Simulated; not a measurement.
**Au: scans of the energy surface**

The task, for Au: break the symmetry and see whether a relaxation comes back and disturb the structure and relax it again.

Method: DFT PBE, scalar-relativistic, plane waves, PAW.

3 further runs of the same task are left out: 2 that didn't finish, 1 set aside as unsound or not needed.

### Step 1. The structure to begin with

It takes space group Cmcm (No. 63, orthorhombic). The conventional cell has a = 2.865 Å, b = 5.141 Å, c = 4.892 Å, α = 90.00°, β = 90.00°, γ = 90.00°. Au (site symmetry m2m) has 12 Au at 2.87 to 2.97 Å as nearest neighbours.

Structure file:

```cif
data_structure
_symmetry_space_group_name_H-M 'P 1'
_symmetry_Int_Tables_number 1
_cell_length_a 2.9427
_cell_length_b 2.9427
_cell_length_c 4.8921
_cell_angle_alpha 90.000
_cell_angle_beta 90.000
_cell_angle_gamma 121.730
_cell_volume 36.03
loop_
_atom_site_label
_atom_site_type_symbol
_atom_site_fract_x
_atom_site_fract_y
_atom_site_fract_z
_atom_site_occupancy
Au1 Au 0.66395 0.33605 0.25000 1
Au2 Au 0.33605 0.66395 0.75000 1
```

It goes back to an entry of the Materials Project, which need not be the stable form.

This cell was relaxed beforehand with the same method: volume 18.02 Å³/atom, gap on the mesh none (metal).

### Step 2. The undisturbed cell

Input file input.yaml:

```yaml
crystal:
  lattice:
    - [1.4327106727, -2.5703810381, 0.0]
    - [1.4327106727, 2.5703810381, 0.0]
    - [0.0, 0.0, 4.8921328885]
  atoms:
    - { symbol: Au, position: [0.6639514438, 0.3360485562, 0.25] }
    - { symbol: Au, position: [0.3360485562, 0.6639514438, 0.75] }
basis:
  ecutwfc: 420
kpoints:
  mp_grid: { grid: [14, 14, 8] }
hamiltonian:
  xc: pbe
scf:
  occupations: { method: gaussian, width: 0.15 }
output:
  forces: true
  stress: true
  eigenvalues: true
  write_density: true
  write_potential: true
  elf: true
  volumetric_format: npy
```

On the command line:

```sh
$ dft run input.yaml --threads 1 --pin off --max-ram 2560MiB --backend cpu --events-out ev --progress --plain --runs-dir out
```

Log (excerpt; [...] marks lines left out):

```text
Warning: RAYON_NUM_THREADS=1 ignored (pool sized by the plan → 1); use --threads N
[...]
Pseudopotentials: kind: paw
Pseudopotential: Au, paw, valence charge 19, recommended cutoff 420 eV (normal), Au.paw
Functional definition: PBE
[...]
Crystal: 2 atoms, lattice volume = 36.032 Å³
Basis set: ecut = 420 eV, 701 PW (Γ), exchange–correlation on 40×40×72 points (8 copies of the dense FFT grid, shifted against one another)
Bands: 23, of which v1, the nominal top of the filled ones, is band 19 counted from 1 (18 counted from 0)
Symmetry: 8 space group operations
Space group: Cmcm (ITA 63), of the structure as read, at distance tolerance 3.3e-5 Å
k-points: 285 of 1568
[...]
SCF iter   6: F=-26298.639610 eV  HF=-26298.639610 eV  |F-HF|=5.09e-11  |Δ(HF+E_count)|=   1.54e-9  Δρ=1.12e-6  dr2=2.95e-10  ethr=1.69e-11  ⟨swp⟩=4.8  Hψ=35055  notcnv=0
[...]
SCF converged after 6 iterations
Free energy (F): -26298.639610 eV
[...]
E sigma→0 (E₀):  -26298.635586 eV
Entropy (-TS):   -0.008046 eV (-4.023 meV/atom)
Fermi energy:    19.133217 eV
[...]
--- Forces (eV/Å), atoms counted from 1 ---
  atom   1  Au     0.00000000     0.00359693     0.00000000
  atom   2  Au     0.00000000    -0.00359693     0.00000000
[...]
--- Stress (GPa, compression-positive) ---
       -0.018962       0.000000       0.000000
        0.000000       0.039622       0.000000
        0.000000       0.000000      -0.068963
  P = ⅓ Tr σ = -0.0161 GPa (-0.161 kbar)
--- Band table (eV; the first three rows and the last of 285) ---
[... band rows left out ...]
[...]
```

Run time: 11 s. Hardware: 1 thread of Arm Neoverse V2, shared host; peak memory 0.43 GiB.

Axes a, b and c in the maps are those of this run's conventional cell (a, b, c = 2.865, 5.141, 4.892 Å).

Density in a lattice plane of the grid's cell (edges 5.14 and 4.89 Å, at 0.000 of the third edge), which holds Au.

Ten even steps from ' ' (0.09 e/Å³) to '@' (14.51 e/Å³):
```
                                                
                            ..::::....          
                          ..--==++==--..        
                          ::++##%%##==::        
                        ..--**%%@@%%++--..      
                          ::++##%%##==::        
                          ..--==++==--..        
                            ..::::....          
                                                
                                                
                                                
            ....::::..                          
          ..--==++==--..                        
          ::==##%%##++::                        
        ..--++%%@@%%**--..                      
          ::==##%%##++::                        
          ..--==++==--..                        
            ....::::..                          
                                                
                                                
```
Columns run along the first of these edges and rows up along the second, over one cell in 24 and 20 even steps from the bottom left corner. Atoms in the plane (fractional): Au at (0.34, 0.25), Au at (0.66, 0.75).

ELF in the same plane.

Ten even steps from ' ' (0.10) to '@' (0.77):
```
          ................::--------::::....    
      ..................::==++++++++==--::....  
  ....................::--++**######**++--::....
......................::==**##%%%%%%##**==::....
......................--++**##@@@@@@##**==::....
......................::==**##%%%%%%##**==::....
  ....................::--++**######**++--::....
      ..................::==++++++++==--::....  
          ................::--------::::....    
        ..................................      
      ....::::--------::................        
    ....::--==++++++++==::..................    
  ....::--++**######**++--::....................
......::==**##%%%%%%##**==::....................
......::==**##@@@@@@##**++--....................
......::==**##%%%%%%##**==::....................
  ....::--++**######**++--::....................
    ....::--==++++++++==::..................    
      ....::::--------::................        
        ..................................      
```
Columns run along the first of these edges and rows up along the second, over one cell in 24 and 20 even steps from the bottom left corner. Atoms in the plane (fractional): Au at (0.34, 0.25), Au at (0.66, 0.75).

Both are smooth fields of the valence electrons: close to the nuclei they are not physical.

Reference values: F = -26298.6396 eV; pressure -0.02 GPa; largest force 0.004 eV/Å; gap on the mesh none (metal).

### Step 3. The disturbance

All atoms moved at random, sigma 0.1 Å a component. Displacements in the unstrained cell, with the mean shift removed:

| atom | ux (Å) | uy (Å) | uz (Å) |
| --- | --- | --- | --- |
| Au1 | -0.024 | 0.028 | 0.012 |
| Au2 | 0.024 | -0.028 | -0.012 |

### Step 4. The disturbed cell, one point

Input file input.yaml:

```yaml
crystal:
  lattice:
    - [1.4327106727, -2.5703810381, 0.0]
    - [1.4327106727, 2.5703810381, 0.0]
    - [0.0, 0.0, 4.8921328885]
  atoms:
    - { symbol: Au, position: [0.6501824122, 0.3332787908, 0.2524473582] }
    - { symbol: Au, position: [0.3498175878, 0.6667212092, 0.7475526418] }
basis:
  ecutwfc: 420
kpoints:
  mp_grid: { grid: [14, 14, 8] }
hamiltonian:
  xc: pbe
scf:
  occupations: { method: gaussian, width: 0.15 }
output:
  forces: true
  stress: true
  eigenvalues: true
```

On the command line:

```sh
$ dft run input.yaml --threads 1 --pin off --max-ram 2560MiB --backend cpu --events-out ev --progress --plain --runs-dir out
```

Log (excerpt; [...] marks lines left out):

```text
Warning: RAYON_NUM_THREADS=1 ignored (pool sized by the plan → 1); use --threads N
[...]
Pseudopotentials: kind: paw
Pseudopotential: Au, paw, valence charge 19, recommended cutoff 420 eV (normal), Au.paw
Functional definition: PBE
[...]
Crystal: 2 atoms, lattice volume = 36.032 Å³
Basis set: ecut = 420 eV, 701 PW (Γ), exchange–correlation on 40×40×72 points (8 copies of the dense FFT grid, shifted against one another)
[...]
Entropy (-TS):   -0.008142 eV (-4.071 meV/atom)
Fermi energy:    19.131592 eV
[...]
--- Forces (eV/Å), atoms counted from 1 ---
  atom   1  Au     0.01161966    -0.02569312    -0.15080426
  atom   2  Au    -0.01161966     0.02569312     0.15080426
[...]
--- Stress (GPa, compression-positive) ---
       -0.099233       0.089163      -0.032701
        0.089163       0.203857       0.046342
       -0.032701       0.046342       0.029012
  P = ⅓ Tr σ = 0.0445 GPa (0.445 kbar)
--- Band table (eV; the first three rows and the last of 788) ---
[... band rows left out ...]
[...]
```

Wall time 24 s (1 thread of Arm Neoverse V2, shared host); peak memory 0.69 GiB.

### Step 5. A run with other settings

input.yaml: that of step 4 with these lines changed.

```diff
@@ -15,6 +15,7 @@
 scf:
-  occupations: { method: gaussian, width: 0.15 }
+  occupations: { method: fermi_dirac, width: 1.0 }
+  max_iter: 80
 output:
   forces: true
+  eigenvalues: true
   stress: true
-  eigenvalues: true
```

On the command line:

```sh
$ dft run input.yaml --threads 1 --pin off --max-ram 2560MiB --backend cpu --events-out ev --progress --plain --runs-dir out
```

Log (excerpt; [...] marks lines left out):

```text
Warning: RAYON_NUM_THREADS=1 ignored (pool sized by the plan → 1); use --threads N
band count auto-derived: 31 (N_el = 38.0; filled up to band 19; 23 by the electrons, moments and atoms)
[...]
Pseudopotentials: kind: paw
Pseudopotential: Au, paw, valence charge 19, recommended cutoff 420 eV (normal), Au.paw
Functional definition: PBE
[...]
Crystal: 2 atoms, lattice volume = 36.032 Å³
[...]
E sigma→0 (E₀):  -26298.358348 eV
Entropy (-TS):   -3.409289 eV (-1704.644 meV/atom)
Fermi energy:    19.650029 eV
[...]
--- Forces (eV/Å), atoms counted from 1 ---
  atom   1  Au     0.02138044    -0.03541551    -0.15050804
  atom   2  Au    -0.02138044     0.03541551     0.15050804
[...]
--- Stress (GPa, compression-positive) ---
        8.134837       0.097521      -0.037554
        0.097521       6.308123       0.040928
       -0.037554       0.040928       6.053398
  P = ⅓ Tr σ = 6.8321 GPa (68.321 kbar)
--- Band table (eV; the first three rows and the last of 788) ---
[...]
```

Run time: 30 s. Hardware: 1 thread of Arm Neoverse V2, shared host; peak memory 0.81 GiB.

### Step 6. A look at that input

This run ends as converged. Convergence says nothing about whether the input makes sense.

In the input, scf.occupations.method is fermi_dirac; scf.occupations.width is 1.0. The width is far wider than usual, so occupations near the Fermi level are blurred and the entropy term grows. A Fermi-Dirac width of 1 eV is an electron temperature of 11600 K.

To undo it: set scf.occupations.method to gaussian and scf.occupations.width to 0.15.

| run | ending | energy change | pressure (GPa) | gap (eV) | force (eV/Å) | cycles | time |
| --- | --- | --- | --- | --- | --- | --- | --- |
| step 4 | converged | 0 | 0.0 | 0.00 | 0.15 | 6 | 24 s |
| altered | converged | +137.2 meV/atom (σ→0) | 6.8 | 0.00 | 0.16 | 6 | 30 s |

Changing the smearing moves the energy by +137.2 meV/atom (σ→0 values), and the pressure goes from 0.0 to 6.8 GPa.

(Part 1 of 3 ends here.)
